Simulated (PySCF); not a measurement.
# C₈H₈: electronic structure in real space

Aim: take C₈H₈ and compute its lowest excited states, localise its valence orbitals and probe its ring current by NICS.

Program: PySCF 2.14.0. Level of theory: levels as typed in each script, gas phase, geometry from GFN2-xTB. These are calculated values, not measurements.

**1. The system as given**

SMILES `C12C3C4C1C5C2C3C45`, 16 atoms, charge 0, spin multiplicity 1.

Bond lengths: C1–C2 1.543 Å, C1–C4 1.543 Å, C1–C6 1.543 Å, C1–H9 1.084 Å, C2–C3 1.543 Å, C2–C7 1.543 Å, C2–H10 1.084 Å, C3–C4 1.543 Å, C3–C8 1.543 Å, C3–H11 1.084 Å, C4–C5 1.543 Å, C4–H12 1.084 Å, C5–C6 1.543 Å, C5–C8 1.543 Å, C5–H13 1.084 Å, C6–C7 1.543 Å, C6–H14 1.084 Å, C7–C8 1.543 Å and more. Angles: C2–C1–C4 90.0°, C2–C1–C6 90.0°, C2–C1–H9 125.3°, C4–C1–C6 90.0°, C4–C1–H9 125.3°, C6–C1–H9 125.3°, C1–C2–C3 90.0°, C1–C2–C7 90.0°, C1–C2–H10 125.3°, C3–C2–C7 90.0°, C3–C2–H10 125.3°, C7–C2–H10 125.3°, C2–C3–C4 90.0°, C2–C3–C8 90.0°, C2–C3–H11 125.3°, C4–C3–C8 90.0°, C4–C3–H11 125.3°, C8–C3–H11 125.3° and more.

As a file:

```mol
C8H8
  3D, bonds by distance, orders not assigned

 16 20  0  0  0  0  0  0  0  0999 V2000
    0.4580    1.2291    0.2566 C   0  0
   -0.8006    0.9028   -0.5747 C   0  0
   -0.0214   -0.2006   -1.3212 C   0  0
    1.2372    0.1257   -0.4897 C   0  0
    0.8006   -0.9027    0.5747 C   0  0
    0.0214    0.2005    1.3212 C   0  0
   -1.2372   -0.1258    0.4898 C   0  0
   -0.4580   -1.2291   -0.2567 C   0  0
    0.8294    2.2257    0.4647 H   0  0
   -1.4499    1.6349   -1.0406 H   0  0
   -0.0387   -0.3632   -2.3925 H   0  0
    2.2403    0.2276   -0.8869 H   0  0
    1.4499   -1.6347    1.0406 H   0  0
    0.0388    0.3630    2.3925 H   0  0
   -2.2403   -0.2278    0.8870 H   0  0
   -0.8295   -2.2256   -0.4647 H   0  0
  1  2  8  0
  2  3  8  0
  3  4  8  0
  4  5  8  0
  5  6  8  0
  6  7  8  0
  7  8  8  0
  1  9  8  0
  2 10  8  0
  3 11  8  0
  4 12  8  0
  5 13  8  0
  6 14  8  0
  7 15  8  0
  8 16  8  0
  1  4  8  0
  1  6  8  0
  2  7  8  0
  3  8  8  0
  5  8  8  0
M  END
```

**2. Excited states (PBE0/cc-pvdz)**

Contents of input.py:

```python
import numpy as np
from pyscf import gto, scf, dft, tdscf
from pyscf.scf import atom_ks, atom_hf
from scipy.linalg import block_diag

def solve(mol, dm0=None, hcore=None):
    mf = (dft.UKS if mol.spin else dft.RKS)(mol, xc='pbe0')
    mf.grids.level = 3
    mf = mf.density_fit(auxbasis='def2-universal-jkfit')
    mf.conv_tol, mf.max_cycle = 1e-8, 80
    if hcore is not None:
        mf.get_hcore = lambda *args: hcore
    mf.kernel(dm0)
    if not mf.converged:
        mf = mf.newton().run(mf.mo_coeff, mf.mo_occ, max_cycle=30)
    assert mf.converged, 'SCF not converged'
    return mf

mol = gto.M(atom='''
C      0.45798     1.22910     0.25665
C     -0.80062     0.90284    -0.57468
C     -0.02137    -0.20058    -1.32121
C      1.23716     0.12571    -0.48974
C      0.80064    -0.90273     0.57467
C      0.02144     0.20051     1.32121
C     -1.23720    -0.12579     0.48975
C     -0.45803    -1.22906    -0.25666
H      0.82942     2.22568     0.46470
H     -1.44985     1.63487    -1.04059
H     -0.03873    -0.36316    -2.39251
H      2.24029     0.22762    -0.88694
H      1.44994    -1.63468     1.04060
H      0.03876     0.36304     2.39253
H     -2.24032    -0.22777     0.88696
H     -0.82948    -2.22564    -0.46471
''', basis='cc-pvdz', charge=0, spin=0, verbose=4)
mf = solve(mol)
td = mf.TDDFT()
td.nstates, td.singlet, td.conv_tol = 6, False, 1e-5
td.kernel()
td.analyze()
x, y = np.array([p[0] for p in td.xy]), np.array([p[1] + 0 * p[0] for p in td.xy])
f, mu = np.zeros(len(td.e)), np.zeros((len(td.e), 3))
nto = [td.get_nto(state=i + 1, verbose=4) for i in range(len(td.e))]
# spherically averaged free atoms, for the promolecule
atm = atom_ks.get_atm_nrks(mol, xc='pbe0')
pro = block_diag(*[(atm[a[0]][2] * atm[a[0]][3]) @ atm[a[0]][2].T for a in mol._atom])
np.savez('result.npz', e=td.e, f=f, ok=td.converged, w=[n[0] for n in nto], nto=[n[1] for n in nto], x=x, y=y, c=mf.mo_coeff, occ=mf.mo_occ, eps=mf.mo_energy, pro=pro, mu=mu)
```

On the command line:

```sh
$ OMP_NUM_THREADS=1 python input.py
```

Log:

```text
[ENV] PYSCF_TMPDIR <dir>
[ENV] PYSCF_MAX_MEMORY 1375
[INPUT] verbose = 4
[INPUT] num. atoms = 16
[INPUT] num. electrons = 56
[INPUT] charge = 0
[INPUT] spin (= nelec alpha-beta = 2S) = 0
[INPUT] symmetry False subgroup None
[INPUT] Mole.unit = angstrom
[INPUT] Symbol           X                Y                Z      unit          X                Y                Z       unit  Magmom
[INPUT]  1 C      0.457980000000   1.229100000000   0.256650000000 AA    0.865456770528   2.322662379703   0.484998209870 Bohr   0.0
[INPUT]  2 C     -0.800620000000   0.902840000000  -0.574680000000 AA   -1.512952529849   1.706120334302  -1.085987809265 Bohr   0.0
[INPUT]  3 C     -0.021370000000  -0.200580000000  -1.321210000000 AA   -0.040383447282  -0.379041266065  -2.496725053037 Bohr   0.0
[INPUT]  4 C      1.237160000000   0.125710000000  -0.489740000000 AA    2.337893572267   0.237557471119  -0.925474472244 Bohr   0.0
[INPUT]  5 C      0.800640000000  -0.902730000000   0.574670000000 AA    1.512990324372  -1.705912464429   1.085968912004 Bohr   0.0
[INPUT]  6 C      0.021440000000   0.200510000000   1.321210000000 AA    0.040515728111   0.378908985237   2.496725053037 Bohr   0.0
[INPUT]  7 C     -1.237200000000  -0.125790000000   0.489750000000 AA   -2.337969161312  -0.237708649209   0.925493369506 Bohr   0.0
[INPUT]  8 C     -0.458030000000  -1.229060000000  -0.256660000000 AA   -0.865551256835  -2.322586790658  -0.485017107131 Bohr   0.0
[INPUT]  9 H      0.829420000000   2.225680000000   0.464700000000 AA    1.567376642237   4.205925640922   0.878155730085 Bohr   0.0
[INPUT] 10 H     -1.449850000000   1.634870000000  -1.040590000000 AA   -2.739819421701   3.089456549268  -1.966430107961 Bohr   0.0
[INPUT] 11 H     -0.038730000000  -0.363160000000  -2.392510000000 AA   -0.073189092804  -0.686272939397  -4.521188650283 Bohr   0.0
[INPUT] 12 H      2.240290000000   0.227620000000  -0.886940000000 AA    4.233534539602   0.430139460473  -1.676073688922 Bohr   0.0
[INPUT] 13 H      1.449940000000  -1.634680000000   1.040600000000 AA    2.739989497052  -3.089097501304   1.966449005222 Bohr   0.0
[INPUT] 14 H      0.038760000000   0.363040000000   2.392530000000 AA    0.073245784588   0.686046172262   4.521226444806 Bohr   0.0
[INPUT] 15 H     -2.240320000000  -0.227770000000   0.886960000000 AA   -4.233591231386  -0.430422919392   1.676111483444 Bohr   0.0
[INPUT] 16 H     -0.829480000000  -2.225640000000  -0.464710000000 AA   -1.567490025804  -4.205850051877  -0.878174627347 Bohr   0.0

nuclear repulsion = 372.76746840852
number of shells = 64
number of NR pGTOs = 264
number of NR cGTOs = 152
basis = cc-pvdz
ecp = {}

******** <class 'pyscf.df.df_jk.DFRKS'> ********
method = DFRKS
initial guess = minao
damping factor = 0
level_shift factor = 0
DIIS = <class 'pyscf.scf.diis.CDIIS'>
diis_start_cycle = 1
diis_space = 8
diis_damp = 0
SCF conv_tol = 1e-08
SCF conv_tol_grad = None
SCF max_cycles = 80
direct_scf = False
XC library pyscf.dft.libxc version 7.0.0
    S. Lehtola, C. Steigemann, M. J.T. Oliveira, and M. A.L. Marques.,  SoftwareX 7, 1–5 (2018)
XC functionals = pbe0
    C. Adamo and V. Barone.,  J. Chem. Phys. 110, 6158 (1999)
    M. Ernzerhof and G. E. Scuseria.,  J. Chem. Phys. 110, 5029 (1999)
radial grids:
    Treutler-Ahlrichs [JCP 102, 346 (1995); DOI:10.1063/1.469408] (M4) radial grids

becke partition: Becke, JCP 88, 2547 (1988); DOI:10.1063/1.454033
pruning grids: <function nwchem_prune at 0x7f92e3b51ee0>
grids dens level: 3
symmetrized grids: False
atomic radii adjust function: <function treutler_atomic_radii_adjust at 0x7f92e3b523e0>
small_rho_cutoff = 0
Set gradient conv threshold to 0.0001
Initial guess from minao.
tot grids = 191408
******** <class 'pyscf.df.df.DF'> ********
auxbasis = def2-universal-jkfit
init E= -311.042063692881
  HOMO = -0.306872448630289  LUMO = -0.0132603587964152  gap/eV = 7.98959
cycle= 1 E= -309.101188459689  delta_E= 1.94  |g|= 0.342  |ddm|=  4.3
  HOMO = -0.209807084738717  LUMO = 0.088274837288751  gap/eV = 8.11122
cycle= 2 E= -309.082546295562  delta_E= 0.0186  |g|= 0.464  |ddm|= 1.13
  HOMO = -0.265649949646894  LUMO = 0.0694240458502353  gap/eV = 9.11783
cycle= 3 E= -309.135050238355  delta_E= -0.0525  |g|= 0.0363  |ddm|= 0.608
  HOMO = -0.267974038425797  LUMO = 0.0684380039067709  gap/eV = 9.15424
cycle= 4 E= -309.135311128644  delta_E= -0.000261  |g|= 0.00557  |ddm|= 0.0428
  HOMO = -0.267299628262548  LUMO = 0.0687389645043024  gap/eV = 9.14408
cycle= 5 E= -309.135319965052  delta_E= -8.84e-06  |g|= 0.000209  |ddm|= 0.00948
  HOMO = -0.267258225939647  LUMO = 0.0687640722592064  gap/eV = 9.14363
cycle= 6 E= -309.135319977203  delta_E= -1.22e-08  |g|= 1.46e-05  |ddm|= 0.000465
  HOMO = -0.267258399867787  LUMO = 0.0687643290650692  gap/eV = 9.14364
cycle= 7 E= -309.135319977217  delta_E= -1.39e-11  |g|= 1.37e-05  |ddm|= 3.56e-05
  HOMO = -0.26725775244099  LUMO = 0.0687644761099957  gap/eV = 9.14363
Extra cycle  E= -309.135319977188  delta_E= 2.82e-11  |g|= 1.72e-05  |ddm|= 2.81e-05
converged SCF energy = -309.135319977188

******** <class 'pyscf.tdscf.rks.TDDFT'> for <class 'pyscf.df.df_jk.DFRKS'> ********
nstates = 6 triplet
deg_eia_thresh = 1.000e-03
wfnsym = None
conv_tol = 1e-05
eigh lindep = 1e-12
eigh level_shift = 0
eigh max_cycle = 100

Excitation energies (eV)
[7.02263677 7.3825548  7.383299   7.38518115 7.38551577 7.3861454 ]

** Triplet excitation energies and oscillator strengths **
Excited State   1:      7.02264 eV    176.55 nm  f=0.0000
      26 -> 31       -0.11673
      26 -> 32       -0.36887
      27 -> 31        0.36830
      27 -> 32       -0.11653
      28 -> 30       -0.38793
Excited State   2:      7.38255 eV    167.94 nm  f=0.0000
      26 -> 30       -0.24775
      27 -> 30        0.31306
      27 -> 31       -0.21983
      28 -> 30       -0.32025
      28 -> 31       -0.36672
      28 -> 32       -0.14164
Excited State   3:      7.38330 eV    167.93 nm  f=0.0000
      26 -> 30        0.12348
      26 -> 31        0.17696
      26 -> 32       -0.41205
      27 -> 30        0.20859
      27 -> 31       -0.19887
      27 -> 32       -0.25539
      28 -> 30        0.22426
      28 -> 31       -0.19538
      28 -> 32        0.16712
Excited State   4:      7.38518 eV    167.88 nm  f=0.0000
      26 -> 30        0.27658
      26 -> 31        0.12739
      27 -> 30       -0.11937
      27 -> 31       -0.35408
      28 -> 30       -0.40396
      28 -> 31        0.19979
      28 -> 32        0.21908
Excited State   5:      7.38552 eV    167.87 nm  f=0.0000
      26 -> 30        0.29725
      26 -> 31       -0.15221
      26 -> 32        0.22311
      27 -> 30        0.29056
      27 -> 31        0.22412
      27 -> 32        0.12568
      28 -> 31       -0.16894
      28 -> 32        0.38102
Excited State   6:      7.38615 eV    167.86 nm  f=0.0000
      26 -> 31       -0.42268
      26 -> 32       -0.29546
      27 -> 31       -0.22715
      27 -> 32        0.39843

** Transition electric dipole moments (AU) **
state          X           Y           Z        Dip. S.      Osc.
  1         0.0000      0.0000      0.0000      0.0000      0.0000
  2         0.0000      0.0000      0.0000      0.0000      0.0000
  3         0.0000      0.0000      0.0000      0.0000      0.0000
  4         0.0000      0.0000      0.0000      0.0000      0.0000
  5         0.0000      0.0000      0.0000      0.0000      0.0000
  6         0.0000      0.0000      0.0000      0.0000      0.0000

** Transition velocity dipole moments (imaginary part, AU) **
state          X           Y           Z        Dip. S.      Osc.
  1        -0.0000     -0.0000     -0.0000      0.0000      0.0000
  2        -0.0000     -0.0000     -0.0000      0.0000      0.0000
  3        -0.0000     -0.0000     -0.0000      0.0000      0.0000
  4        -0.0000     -0.0000     -0.0000      0.0000      0.0000
  5        -0.0000     -0.0000     -0.0000      0.0000      0.0000
  6        -0.0000     -0.0000     -0.0000      0.0000      0.0000

** Transition magnetic dipole moments (imaginary part, AU) **
state          X           Y           Z
  1        -0.0000     -0.0000     -0.0000
  2        -0.0000     -0.0000     -0.0000
  3        -0.0000     -0.0000     -0.0000
  4        -0.0000     -0.0000     -0.0000
  5        -0.0000     -0.0000     -0.0000
  6        -0.0000     -0.0000     -0.0000
State 1: 7.02264 eV  NTO largest component 0.31159753600957496
    occ-NTO: 0.996449 (MO #28)
    vir-NTO: 0.983611 (MO #30)
State 2: 7.38255 eV  NTO largest component 0.6048762533126222
    occ-NTO: 0.351331 (MO #26) + -0.382985 (MO #27) + 0.854069 (MO #28)
    vir-NTO: 0.873490 (MO #30) + 0.404283 (MO #31)
State 3: 7.3833 eV  NTO largest component 0.597426780256005
    occ-NTO: 0.840807 (MO #26) + 0.483493 (MO #27)
    vir-NTO: 0.933809 (MO #32)
State 4: 7.38518 eV  NTO largest component 0.5756611415310781
    occ-NTO: -0.393402 (MO #26) + 0.917876 (MO #28)
    vir-NTO: 0.902885 (MO #30) + -0.344613 (MO #32)
State 5: 7.38552 eV  NTO largest component 0.6287620245510391
    occ-NTO: 0.684253 (MO #26) + 0.395620 (MO #27) + 0.611563 (MO #28)
    vir-NTO: 0.578980 (MO #30) + 0.776988 (MO #32)
State 6: 7.38615 eV  NTO largest component 0.5612192668199177
    occ-NTO: 0.937218 (MO #26) + -0.337378 (MO #27)
    vir-NTO: 0.607629 (MO #31) + 0.782659 (MO #32)
Spherically averaged atomic KS for {'H', 'C'}

******** <class 'pyscf.scf.atom_ks.AtomSphAverageRKS'> ********
method = AtomSphAverageRKS
initial guess = vsap
damping factor = 0
level_shift factor = 0
diis_start_cycle = 1
diis_space = 12
SCF conv_tol = 1e-09
SCF conv_tol_grad = None
SCF max_cycles = 50
direct_scf = True
direct_scf_tol = 1e-13
XC library pyscf.dft.libxc version 7.0.0
    S. Lehtola, C. Steigemann, M. J.T. Oliveira, and M. A.L. Marques.,  SoftwareX 7, 1–5 (2018)
XC functionals = pbe0
    C. Adamo and V. Barone.,  J. Chem. Phys. 110, 6158 (1999)
    M. Ernzerhof and G. E. Scuseria.,  J. Chem. Phys. 110, 5029 (1999)
radial grids:
    Treutler-Ahlrichs [JCP 102, 346 (1995); DOI:10.1063/1.469408] (M4) radial grids

becke partition: Becke, JCP 88, 2547 (1988); DOI:10.1063/1.454033
pruning grids: <function nwchem_prune at 0x7f92e3b51ee0>
grids dens level: 3
symmetrized grids: False
atomic radii adjust function: <function treutler_atomic_radii_adjust at 0x7f92e3b523e0>
User specified grid scheme (100, 434)
small_rho_cutoff = 0
Set gradient conv threshold to 3.16228e-05
tot grids = 24752
init E= 335.112358397016
cycle= 1 E= 335.100191570228  delta_E= -0.0122  |g|=    0  |ddm|= 0.396
cycle= 2 E= 335.097359873865  delta_E= -0.00283  |g|=    0  |ddm|= 0.167
cycle= 3 E= 335.096518001583  delta_E= -0.000842  |g|=    0  |ddm|= 0.0861
cycle= 4 E= 335.096354361353  delta_E= -0.000164  |g|=    0  |ddm|= 0.041
cycle= 5 E= 335.096305949175  delta_E= -4.84e-05  |g|=    0  |ddm|= 0.0206
cycle= 6 E= 335.09629657628  delta_E= -9.37e-06  |g|=    0  |ddm|= 0.00983
cycle= 7 E= 335.09629381187  delta_E= -2.76e-06  |g|=    0  |ddm|= 0.00491
cycle= 8 E= 335.096293275062  delta_E= -5.37e-07  |g|=    0  |ddm|= 0.00235
cycle= 9 E= 335.096293116859  delta_E= -1.58e-07  |g|=    0  |ddm|= 0.00118
cycle= 10 E= 335.096293086115  delta_E= -3.07e-08  |g|=    0  |ddm|= 0.000563
cycle= 11 E= 335.096293077055  delta_E= -9.06e-09  |g|=    0  |ddm|= 0.000281
cycle= 12 E= 335.096293075295  delta_E= -1.76e-09  |g|=    0  |ddm|= 0.000135
cycle= 13 E= 335.096293074651  delta_E= -6.44e-10  |g|=    0  |ddm|= 3.95e-05
Extra cycle  E= 335.096293074641  delta_E= -9.89e-12  |g|=    0  |ddm|= 1.01e-05
Atomic HF for atom  C  converged. SCF energy = 335.096293074641

******** <class 'pyscf.scf.atom_ks.AtomSphAverageRKS'> ********
method = AtomSphAverageRKS
initial guess = vsap
damping factor = 0
level_shift factor = 0
diis_start_cycle = 1
diis_space = 12
SCF conv_tol = 1e-09
SCF conv_tol_grad = None
SCF max_cycles = 50
direct_scf = True
direct_scf_tol = 1e-13
XC library pyscf.dft.libxc version 7.0.0
    S. Lehtola, C. Steigemann, M. J.T. Oliveira, and M. A.L. Marques.,  SoftwareX 7, 1–5 (2018)
XC functionals = pbe0
    C. Adamo and V. Barone.,  J. Chem. Phys. 110, 6158 (1999)
    M. Ernzerhof and G. E. Scuseria.,  J. Chem. Phys. 110, 5029 (1999)
radial grids:
    Treutler-Ahlrichs [JCP 102, 346 (1995); DOI:10.1063/1.469408] (M4) radial grids

becke partition: Becke, JCP 88, 2547 (1988); DOI:10.1063/1.454033
pruning grids: <function nwchem_prune at 0x7f92e3b51ee0>
grids dens level: 3
symmetrized grids: False
atomic radii adjust function: <function treutler_atomic_radii_adjust at 0x7f92e3b523e0>
User specified grid scheme (100, 434)
small_rho_cutoff = 0
Set gradient conv threshold to 3.16228e-05
tot grids = 26240
init E= 372.340744188248
cycle= 1 E= 372.333358791376  delta_E= -0.00739  |g|=    0  |ddm|= 0.207
cycle= 2 E= 372.333344393178  delta_E= -1.44e-05  |g|=    0  |ddm|= 0.00911
cycle= 3 E= 372.333344337983  delta_E= -5.52e-08  |g|=    0  |ddm|= 0.000564
cycle= 4 E= 372.333344337776  delta_E= -2.07e-10  |g|=    0  |ddm|= 3.45e-05
Extra cycle  E= 372.333344337775  delta_E= -7.96e-13  |g|=    0  |ddm|= 2.11e-06
Atomic HF for atom  H  converged. SCF energy = 372.333344337775
```

Run time: 5.4 min. Hardware: 1 thread of Intel Xeon 6975P-C (Granite Rapids), shared host; peak memory 0.92 GiB.

The free atoms at the end serve only for the promolecule density; their printed energies are not used.

**3. Analysis of result.npz**

Full linear response triplet states:

```
state  energy (eV)  leading pair's weight
   T1         7.02                   0.31
   T2         7.38                   0.60
   T3         7.38                   0.60
   T4         7.38                   0.58
   T5         7.39                   0.63
   T6         7.39                   0.56
```

[end of part 1 of 3]
